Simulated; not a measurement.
# Bi2SO2: a trial structure relaxed

Where does Bi2SO2 go from the start given, structure listed in a database for this formula (Pnnm, No. 58)?

Computed with an electronic-structure code (DFT PBE, scalar-relativistic, plane waves, PAW, unless a step's input says otherwise).

1 further run of the same task is left out (it didn't finish).

**1. The starting structure**

The structure is orthorhombic, space group Pnnm (No. 58). Conventional cell: a = 3.877 Å, b = 11.964 Å, c = 3.843 Å, α = 90.00°, β = 90.00°, γ = 90.00°. Around Bi (site symmetry m) lie 4 O at 2.24 to 2.38 Å and 2 S at 3.05 Å. S (site symmetry 2/m) has 8 Bi at 3.05 to 3.42 Å in its first shell of neighbours. O (site symmetry m) has 4 Bi at 2.24 to 2.38 Å in its first shell of neighbours.

Structure file:

```cif
data_structure
_symmetry_space_group_name_H-M 'P 1'
_symmetry_Int_Tables_number 1
_cell_length_a 3.8773
_cell_length_b 11.9637
_cell_length_c 3.8426
_cell_angle_alpha 90.000
_cell_angle_beta 90.000
_cell_angle_gamma 90.000
_cell_volume 178.25
loop_
_atom_site_label
_atom_site_type_symbol
_atom_site_fract_x
_atom_site_fract_y
_atom_site_fract_z
_atom_site_occupancy
Bi1 Bi 0.41934 0.85612 0.50000 1
Bi2 Bi 0.58066 0.14388 0.50000 1
Bi3 Bi 0.91934 0.64388 0.00000 1
Bi4 Bi 0.08066 0.35612 0.00000 1
S1 S 0.00000 0.00000 0.00000 1
S2 S 0.50000 0.50000 0.50000 1
O1 O 0.44100 0.74911 0.00000 1
O2 O 0.55900 0.25089 0.00000 1
O3 O 0.94100 0.75089 0.50000 1
O4 O 0.05900 0.24911 0.50000 1
```

**2. Probe: one point at the start**

input.yaml reads:

```yaml
crystal:
  lattice:
    - [3.87729595, 0.0, 0.0]
    - [0.0, 11.96368844, 0.0]
    - [0.0, 0.0, 3.84260289]
  atoms:
    - { symbol: Bi, position: [0.4193374, 0.85612083, 0.5] }
    - { symbol: Bi, position: [0.5806626, 0.14387917, 0.5] }
    - { symbol: Bi, position: [0.9193374, 0.64387917, 0.0] }
    - { symbol: Bi, position: [0.0806626, 0.35612083, 0.0] }
    - { symbol: S, position: [0.0, 0.0, 0.0] }
    - { symbol: S, position: [0.5, 0.5, 0.5] }
    - { symbol: O, position: [0.44099725, 0.74910853, 0.0] }
    - { symbol: O, position: [0.55900275, 0.25089147, 0.0] }
    - { symbol: O, position: [0.94099725, 0.75089147, 0.5] }
    - { symbol: O, position: [0.05900275, 0.24910853, 0.5] }
basis:
  ecutwfc: 420
kpoints:
  mp_grid: { grid: [6, 2, 6] }
hamiltonian:
  xc: pbe
scf:
  occupations: { method: gaussian, width: 0.1 }
  lower_state_search: "off"
output:
  forces: true
  stress: true
  eigenvalues: true
```

On the command line:

```bash
$ dft run input.yaml --threads 1 --pin off --max-ram 2560MiB --backend cpu --events-out ev --progress --plain --runs-dir out
```

The program printed (excerpt; [...] marks lines left out):

```text
Warning: RAYON_NUM_THREADS=1 ignored (pool sized by the plan → 1); use --threads N
[...]
Pseudopotentials: kind: paw
Pseudopotential: Bi, paw, valence charge 15, recommended cutoff 420 eV (normal), Bi.paw
Pseudopotential: S, paw, valence charge 6, recommended cutoff 420 eV (normal), S.paw
Pseudopotential: O, paw, valence charge 6, recommended cutoff 420 eV (normal), O.paw
Functional definition: PBE
[...]
Crystal: 10 atoms, lattice volume = 178.246 Å³
Basis set: ecut = 420 eV, 3507 PW (Γ), exchange–correlation on 54×160×54 points (8 copies of the dense FFT grid, shifted against one another)
Bands: 58, of which v1, the nominal top of the filled ones, is band 48 counted from 1 (47 counted from 0)
Symmetry: 8 space group operations
Space group: Pnnm (ITA 58), of the structure as read, at distance tolerance 5.6e-5 Å
k-points: 32 of 72
[...]
SCF iter   1: F=—  HF=-53659.527220 eV  |F-HF|=—  |Δ(HF+E_count)|=         —  Δρ=1.74e-3  dr2=5.14e-3  ethr=1.77e-3  ⟨swp⟩=6.2  Hψ=7588  notcnv=0
[...]
SCF iter   6: F=-53659.528212 eV  HF=-53659.528212 eV  |F-HF|=2.87e-8  |Δ(HF+E_count)|=   1.82e-7  Δρ=3.92e-6  dr2=4.34e-8  ethr=1.04e-10  ⟨swp⟩=8.8  Hψ=8409  notcnv=0
[...]
SCF converged after 6 iterations
Free energy (F): -53659.528212 eV
[...]
E sigma→0 (E₀):  -53659.528212 eV
Fermi energy:    10.587665 eV
[...]
--- Forces (eV/Å), atoms counted from 1 ---
  atom   1  Bi     0.03128247     0.38152117     0.00000000
  atom   2  Bi    -0.03128247    -0.38152117     0.00000000
  atom   3  Bi     0.03128247    -0.38152117     0.00000000
  atom   4  Bi    -0.03128247     0.38152117     0.00000000
  atom   5  S      0.00000000     0.00000000     0.00000000
  atom   6  S      0.00000000     0.00000000     0.00000000
  atom   7  O     -0.01646011     0.00049481     0.00000000
  atom   8  O      0.01646011    -0.00049481     0.00000000
[...]
--- Stress (GPa, compression-positive) ---
        3.424194       0.000000       0.000000
        0.000000       3.280427       0.000000
        0.000000       0.000000       3.454074
  P = ⅓ Tr σ = 3.3862 GPa (33.862 kbar)
--- Band table (eV; the first three rows and the last of 32) ---
[...]
```

It took 6.3 s on 1 thread of AMD EPYC 9R45 (Zen 5), shared host; peak memory 0.61 GiB.

Read-out: pressure 3.4 GPa, largest force 0.38 eV/Å, gap on this mesh 0.86 eV. By this gap the next run takes a mesh of 8×4×8 and a smearing of 0.02 eV.

**3. The relaxation**

input.yaml: that of step 2 with these lines changed.

```diff
@@ -19,3 +19,3 @@
 kpoints:
-  mp_grid: { grid: [6, 2, 6] }
+  mp_grid: { grid: [8, 4, 8] }
 hamiltonian:
@@ -23,4 +23,3 @@
 scf:
-  occupations: { method: gaussian, width: 0.1 }
-  lower_state_search: "off"
+  occupations: { method: gaussian, width: 0.02 }
 output:
@@ -29 +28,10 @@
   eigenvalues: true
+  write_density: true
+  write_potential: true
+  elf: true
+  volumetric_format: npy
+relax:
+  adjacent_minimum: "off"
+  f_tol: 0.01
+  max_steps: 80
+  cell: { stress_tol: 0.05 }
```

On the command line:

```bash
$ dft run input.yaml --threads 1 --pin off --max-ram 2560MiB --backend cpu --events-out ev --progress --plain --runs-dir out
```

The program printed:

```text
Warning: RAYON_NUM_THREADS=1 ignored (pool sized by the plan → 1); use --threads N
Engine: dft, x86_64-unknown-linux-gnu
Pseudopotentials: kind: paw
Pseudopotential: Bi, paw, valence charge 15, recommended cutoff 420 eV (normal), Bi.paw
Pseudopotential: S, paw, valence charge 6, recommended cutoff 420 eV (normal), S.paw
Pseudopotential: O, paw, valence charge 6, recommended cutoff 420 eV (normal), O.paw
Functional definition: PBE
  parameter kappa = 0.804
  parameter beta = 0.06672455060314922
  exchange = pbe_x(kappa = kappa, mu = beta*pi^2/3)
  correlation = pbe_c(beta = beta)
Crystal: 10 atoms, lattice volume = 178.246 Å³
Basis set: ecut = 420 eV, 3507 PW (Γ), exchange–correlation on 54×160×54 points (8 copies of the dense FFT grid, shifted against one another)
Bands: 58, of which v1, the nominal top of the filled ones, is band 48 counted from 1 (47 counted from 0)
Symmetry: 8 space group operations
Space group: Pnnm (ITA 58), of the structure as read, at distance tolerance 5.6e-5 Å
k-points: 75 of 256
Non-local potential: Bi, projectors of the file, l = 0: 2, l = 1: 2, l = 2: 2, l = 3: 2
Non-local potential: S, projectors of the file, l = 0: 2, l = 1: 2, l = 2: 2
Non-local potential: O, projectors of the file, l = 0: 2, l = 1: 2, l = 2: 1
PAW form: soft (Blöchl's): semilocal exchange-correlation on the pseudo side does not see the compensation charge
PAW one-centre angular grid: Bi, 590 points (default); XC on 64 Gauss nodes
PAW one-centre angular grid: S, 110 points (default); XC on 64 Gauss nodes
PAW one-centre angular grid: O, 110 points (default); XC on 64 Gauss nodes
Initial density: superposition of atomic densities (neutral atoms: chi_scale 0, normalization atom), corrected by the library's trained network
Initial wavefunctions: pseudopotential atomic-orbital guess
Functional: x = pbe(κ = 0.804, μ = 0.2195149727645171), c = pbe(β = 0.06672455060314922)
SCF iter   1: F=—  HF=-53659.529764 eV  |F-HF|=—  |Δ(HF+E_count)|=         —  Δρ=1.72e-3  dr2=4.66e-3  ethr=1.77e-3  ⟨swp⟩=6.0  Hψ=17812  notcnv=0
preconditioner: auto → Resta (q_TF=auto, 2.461 Å⁻¹)  ε∞=3.5  [insulator: Δε(μ)=0.871 eV  Ē_g=17.327 eV  σ=0.020 eV  W_gap=1.00  n_scr=48 (ndim 8)  ℏωp=27.3 eV  f_vac=0.000  D(μ)=0.00/eV (n_scr^D=0)  ε∞_Penn≈3.5]
SCF iter   2: F=—  HF=-53659.530798 eV  |F-HF|=—  |Δ(HF+E_count)|=   1.03e-3  Δρ=8.33e-4  dr2=9.45e-4  ethr=4.86e-6  ⟨swp⟩=2.2  Hψ=9264  notcnv=0  defer=198
SCF iter   3: F=—  HF=-53659.531198 eV  |F-HF|=—  |Δ(HF+E_count)|=   4.00e-4  Δρ=2.16e-4  dr2=1.05e-4  ethr=9.84e-7  ⟨swp⟩=2.5  Hψ=6764  notcnv=0  defer=198
SCF iter   4: F=—  HF=-53659.531216 eV  |F-HF|=—  |Δ(HF+E_count)|=   1.82e-5  Δρ=4.88e-5  dr2=4.81e-6  ethr=1.09e-7  ⟨swp⟩=2.2  Hψ=5353  notcnv=0  defer=198
SCF iter   5: F=—  HF=-53659.531237 eV  |F-HF|=—  |Δ(HF+E_count)|=   2.11e-5  Δρ=1.30e-5  dr2=2.17e-7  ethr=5.01e-9  ⟨swp⟩=2.0  Hψ=5888  notcnv=0  defer=198
SCF iter   6: F=-53659.531237 eV  HF=-53659.531237 eV  |F-HF|=2.29e-8  |Δ(HF+E_count)|=   1.74e-7  Δρ=3.63e-6  dr2=3.61e-8  ethr=1.04e-10  ⟨swp⟩=13.4  Hψ=33313  notcnv=0
SCF 1 converged in 6 iterations: F = -53659.531237 eV  dr2 = 3.61e-8
relax step   1: F+E_penalty+E_count = -53659.53123719 eV  Δ(F+E_penalty+E_count) = +0.000e0 eV  max|allowed force component| = 3.776e-1 eV/Å  Δτ_max = 0.0000 Å  P = +3.390 GPa  Ω = 178.246 Å³  (6 SCF iters, dr2 threshold 1.00e-7 eV, accepted)
[... from here on, the SCF cycles and remarks between the steps are left out ...]
relax step   2: F+E_penalty+E_count = -53659.54655165 eV  Δ(F+E_penalty+E_count) = -1.531e-2 eV  max|allowed force component| = 1.860e-1 eV/Å  Δτ_max = 0.0064 Å  P = -2.026 GPa  Ω = 187.402 Å³  energy of the carried Pulay correction = -1.706e-2 eV  (6 SCF iters, dr2 threshold 1.00e-6 eV, accepted)
relax step   3: F+E_penalty+E_count = -53659.57754695 eV  Δ(F+E_penalty+E_count) = -3.100e-2 eV  max|allowed force component| = 3.875e-2 eV/Å  Δτ_max = 0.0134 Å  P = -0.107 GPa  Ω = 183.907 Å³  energy of the carried Pulay correction = -1.065e-2 eV  (6 SCF iters, dr2 threshold 1.00e-6 eV, accepted)
relax step   4: F+E_penalty+E_count = -53659.57833001 eV  Δ(F+E_penalty+E_count) = -7.831e-4 eV  max|allowed force component| = 7.552e-2 eV/Å  Δτ_max = 0.0273 Å  P = +0.049 GPa  Ω = 184.371 Å³  energy of the carried Pulay correction = -1.150e-2 eV  (6 SCF iters, dr2 threshold 9.39e-8 eV, accepted)
relax step   5: F+E_penalty+E_count = -53659.58198373 eV  Δ(F+E_penalty+E_count) = -3.654e-3 eV  max|allowed force component| = 5.846e-2 eV/Å  Δτ_max = 0.0428 Å  P = +0.225 GPa  Ω = 184.474 Å³  energy of the carried Pulay correction = -1.170e-2 eV  (6 SCF iters, dr2 threshold 3.56e-7 eV, accepted)
relax step   6: F+E_penalty+E_count = -53659.58342982 eV  Δ(F+E_penalty+E_count) = -1.446e-3 eV  max|allowed force component| = 5.920e-2 eV/Å  Δτ_max = 0.0813 Å  P = +0.233 GPa  Ω = 185.528 Å³  energy of the carried Pulay correction = -1.364e-2 eV  (6 SCF iters, dr2 threshold 2.76e-7 eV, accepted)
relax step   7: F+E_penalty+E_count = -53659.58438851 eV  Δ(F+E_penalty+E_count) = -9.587e-4 eV  max|allowed force component| = 4.308e-2 eV/Å  Δτ_max = 0.0101 Å  P = +0.043 GPa  Ω = 185.765 Å³  energy of the carried Pulay correction = -1.407e-2 eV  (6 SCF iters, dr2 threshold 2.40e-7 eV, accepted)
relax step   8: F+E_penalty+E_count = -53659.58491997 eV  Δ(F+E_penalty+E_count) = -5.315e-4 eV  max|allowed force component| = 6.601e-3 eV/Å  Δτ_max = 0.0103 Å  P = -0.002 GPa  Ω = 186.143 Å³  energy of the carried Pulay correction = -1.476e-2 eV  (6 SCF iters, dr2 threshold 1.16e-7 eV, accepted)
relax step   9: F+E_penalty+E_count = -53659.60327320 eV  Δ(F+E_penalty+E_count) = -1.835e-2 eV  max|allowed force component| = 7.270e-3 eV/Å  Δτ_max = 0.0000 Å  P = +0.137 GPa  Ω = 186.143 Å³  stress off target by 1.91e-1 GPa  SCF on the basis re-selected at this cell (its energy is not comparable with the rows above)  (6 SCF iters)
relax step  10: F+E_penalty+E_count = -53659.60261580 eV  Δ(F+E_penalty+E_count) = +6.574e-4 eV  max|allowed force component| = 2.117e-3 eV/Å  Δτ_max = 0.0142 Å  P = +0.007 GPa  Ω = 186.751 Å³  energy of the carried Pulay correction = -1.095e-3 eV  (6 SCF iters, dr2 threshold 9.14e-8 eV, accepted)
relax step  11: F+E_penalty+E_count = -53659.60376519 eV  Δ(F+E_penalty+E_count) = -1.149e-3 eV  max|allowed force component| = 2.128e-3 eV/Å  Δτ_max = 0.0000 Å  P = +0.011 GPa  Ω = 186.751 Å³  stress off target by 1.69e-2 GPa  SCF on the basis re-selected at this cell (its energy is not comparable with the rows above)  (8 SCF iters)
basis re-selected at this cell: Δ(F+E_penalty+E_count) = -1.149e-3 eV, ΔP = +0.004 GPa vs the last step (what re-selecting the basis moved, of the pressure what is left beyond the Pulay correction that the steps carried, after the strain that the cell walked since its last selection, with what the two solves' SCF thresholds leave and, on support functions, any second-order correction that the steps lacked; it is no measure of the basis error at this ecutwfc). This SCF's stress stands 1.69e-2 GPa from its target on what of the cell is left free (relax.cell.stress_tol is 5.00e-2 GPa) and its largest allowed force component is 2.13e-3 eV/Å (relax.f_tol is 1.00e-2 eV/Å): within both
SCF converged after 8 iterations
Free energy (F): -53659.603765 eV
Harris-Foulkes:  -53659.603765 eV  (|F-HF|=1.46e-11)
Internal energy: -53659.603765 eV  (E = F + TS)
E sigma→0 (E₀):  -53659.603765 eV
Fermi energy:    9.847576 eV
--- Per-component energies (eV) ---
  E_band       = -352.818943
  E_kinetic    = 2113.411999
  E_local      = -7941.665290  (includes V_loc(G=0)·N_el)
  E_nonlocal   = 2505.578996
  E_hartree    = 2699.873361
  E_xc         = -1097.110617
  E_vxc        = -1130.942104  (∫ρ·V_xc dr)
  E_paw        = -44485.084248  (= ΣΔE_a)
  E_vpaw       = -1298.957097  (= ΣTr[D̂ρ^β])
  E_aug_tail   = 0.007832  (compensation charges beyond the density's cutoff)
  E_ewald      = -7454.615798
  E_smearing   = -0.000000  (= −TS)
  E_closure    = 0.000000  (closes the sum)
  Σ components = -53659.603765   (vs F -53659.603765, Δ=0.00e0)
--- Forces (eV/Å), atoms counted from 1 ---
  atom   1  Bi    -0.00212751     0.00042617     0.00000000
  atom   2  Bi     0.00212751    -0.00042617    -0.00000000
  atom   3  Bi    -0.00212751    -0.00042617     0.00000000
  atom   4  Bi     0.00212751     0.00042617    -0.00000000
  atom   5  S     -0.00000000     0.00000000     0.00000000
  atom   6  S      0.00000000     0.00000000     0.00000000
  atom   7  O     -0.00044491     0.00007978     0.00000000
  atom   8  O      0.00044491    -0.00007978    -0.00000000
  atom   9  O     -0.00044491    -0.00007978     0.00000000
  atom  10  O      0.00044491     0.00007978    -0.00000000
  max |Σ_I F_I| component: 5.42e-19 eV/Å
--- Stress (GPa, compression-positive) ---
        0.004981       0.000000       0.000000
        0.000000       0.016909       0.000000
        0.000000       0.000000       0.012125
  P = ⅓ Tr σ = 0.0113 GPa (0.113 kbar)
--- Band table (eV; the first three rows and the last of 75) ---
  k-point 0: bands = ["-13.3295", "-13.3288", "-13.1539", "-13.1443", "-13.1414", "-13.1387", "-13.1385", "-13.1371", "-13.1246", "-13.1190", "-13.1107", "-13.1035", "-13.0897", "-13.0879", "-13.0879", "-13.0751", "-13.0705", "-13.0617", "-13.0615", "-13.0609", "-9.5665", "-9.5486", "-7.2171", "-7.2170", "-2.9403", "-2.3050", "-1.0645", "0.4229", "1.2482", "2.1192", "4.3915", "4.4332", "4.4664", "4.5663", "6.7641", "6.7804", "7.2332", "7.3276", "7.4241", "7.4454", "7.4948", "7.6544", "8.4269", "8.4529", "8.4720", "8.7564", "9.0345", "9.1269", "10.2927", "10.9741", "12.5873", "12.7697", "13.0178", "13.8747", "13.9322", "14.1403", "14.3309", "14.6496"]
[... 3 lines left out ...]
--- Relaxed structure (9 steps of the walk, 9 accepted, 2 SCFs on fresh bases) ---
  F+E_penalty+E_count = -53659.60376519 eV   max|allowed force component| = 2.128e-3 eV/Å   (the final SCF, on the basis selected at the relaxed cell)
  cell:  # Å, volume = 186.7513 Å³
    - [3.978780933361626, 0.0, 0.0]
    - [0.0, 12.08042876393787, 0.0]
    - [0.0, 0.0, 3.885359031008114]
  atoms:
    - { symbol: Bi, position: [0.37137772932524166, 0.8555534727475482, 0.5] }
    - { symbol: Bi, position: [0.6286222706747584, 0.14444652725245163, 0.5] }
    - { symbol: Bi, position: [0.8713777293252415, 0.6444465272524516, 0.0] }
    - { symbol: Bi, position: [0.12862227067475832, 0.3555534727475483, 0.0] }
    - { symbol: S, position: [-1.2527353587066419e-18, 1.449990514778715e-20, 0.0] }
    - { symbol: S, position: [0.49999999999999994, 0.4999999999999999, 0.5] }
    - { symbol: O, position: [0.4065346504294929, 0.7477890576724938, 0.0] }
    - { symbol: O, position: [0.593465349570507, 0.25221094232750585, 0.0] }
    - { symbol: O, position: [0.906534650429493, 0.7522109423275058, 0.5] }
    - { symbol: O, position: [0.09346534957050708, 0.247789057672494, 0.5] }
```

It took 3.2 min on 1 thread of AMD EPYC 9R45 (Zen 5), shared host; peak memory 0.89 GiB.

Step by step:

| step | energy from step 1 (eV/cell) | largest force component (eV/Å) | pressure (GPa) | volume (Å³) |
| --- | --- | --- | --- | --- |
| 1 | 0.0000 | 0.3776 | 3.39 | 178.25 |
| 2 | -0.0153 | 0.1860 | -2.03 | 187.40 |
| 3 | -0.0463 | 0.0388 | -0.11 | 183.91 |
| 4 | -0.0471 | 0.0755 | 0.05 | 184.37 |
| 5 | -0.0507 | 0.0585 | 0.22 | 184.47 |
| 6 | -0.0522 | 0.0592 | 0.23 | 185.53 |
| 7 | -0.0532 | 0.0431 | 0.04 | 185.76 |
| 8 | -0.0537 | 0.0066 | 0.00 | 186.14 |
| 9 | -0.0720 | 0.0073 | 0.14 | 186.14 |
| 10 | -0.0714 | 0.0021 | 0.01 | 186.75 |
| 11 | -0.0725 | 0.0021 | 0.01 | 186.75 |

Step 1 is the start. Steps 9, 11 each repeat the geometry before them on a plane-wave basis chosen anew, so the energy can jump there without any move.

|  | before | after | change |
| --- | --- | --- | --- |
| a (Å) | 3.877 | 3.979 | +2.6 % |
| b (Å) | 11.964 | 12.080 | +1.0 % |
| c (Å) | 3.843 | 3.885 | +1.1 % |
| volume (Å³/atom) | 17.82 | 18.68 | +4.8 % |
| shortest distance (Å) | 2.242 | 2.231 | -0.5 % |
| space group (0.01 Å) | Pnnm | Pnnm | same |

Forces and stress were held to the start's 8 operations: a distortion of lower symmetry was not tested.

Density in a lattice plane of the grid's cell (edges 3.98 and 12.08 Å, at 0.000 of the third edge), which holds Bi and S and O.

Values in e/Å³, 12 rows by 6 columns:
```
 0.50  0.29  0.09  0.04  0.07  0.27
 0.04  0.08  0.25  0.22  0.06  0.03
 0.15  0.43  5.62  4.65  0.36  0.20
 4.03  0.36  0.31  0.35  1.36  6.58
 1.18  0.17  0.05  0.07  0.46  2.23
 0.08  0.07  0.06  0.06  0.06  0.07
 1.18  2.23  0.46  0.07  0.05  0.17
 4.03  6.58  1.36  0.35  0.31  0.36
 0.15  0.20  0.36  4.65  5.62  0.43
 0.04  0.03  0.06  0.22  0.25  0.08
 0.50  0.27  0.07  0.04  0.09  0.29
-0.03  1.04  0.19  0.05  0.19  1.04
```
Columns run along the first of these edges and rows up along the second, over one cell in 6 and 12 even steps from the bottom left corner. Atoms in the plane (fractional): Bi at (0.87, 0.64), Bi at (0.13, 0.36), S at (1.00, 0.00), O at (0.41, 0.75), O at (0.59, 0.25).

ELF in the same plane.

Ten even steps from '0' (0.02) to '9' (0.87):
```
89820399
86200048
00011000
01799500
13948712
42798343
24122323
55100342
53000135
00000000
55310003
52430015
23232214
43438972
12178493
00059971
00001100
88400026
89930289
06940496
```
Columns run along the first of these edges and rows up along the second, over one cell in 8 and 20 even steps from the bottom left corner. Atoms in the plane (fractional): Bi at (0.87, 0.64), Bi at (0.13, 0.36), S at (1.00, 0.00), O at (0.41, 0.75), O at (0.59, 0.25).

Both are smooth fields of the valence electrons: close to the nuclei they are not physical.

Maxima of ELF outside the ion cores: 0.88 in the shell around S, 0.8 Å from S; 0.84 in the shell around O, 0.6 Å from O.

**4. Results**

Formation energies count from the elements, computed with the same settings in runs not shown here.

```
                          quantity                                                                       value
                              cell  a = 3.979 Å, b = 12.080 Å, c = 3.885 Å, α = 90.00°, β = 90.00°, γ = 90.00°
                       space group                                                               Pnnm (No. 58)
                            volume                                                               18.68 Å³/atom
                   gap on the mesh                                                                     0.89 eV
formation energy from the elements                                                              -0.941 eV/atom
```

The space group stayed Pnnm, and from the first guess the volume went from 17.82 to 18.68 Å³/atom. With -0.94 eV/atom it lies under the elements, which doesn't yet make it stable against other compounds of them. These runs have no spin-orbit coupling; with Bi it would split and shift bands.

The gaps are Kohn-Sham values of a semilocal functional, not quasiparticle or optical gaps. Such gaps usually fall short of the measured ones; spin-orbit coupling, left out here, narrows gaps with Bi, so the two errors partly cancel.
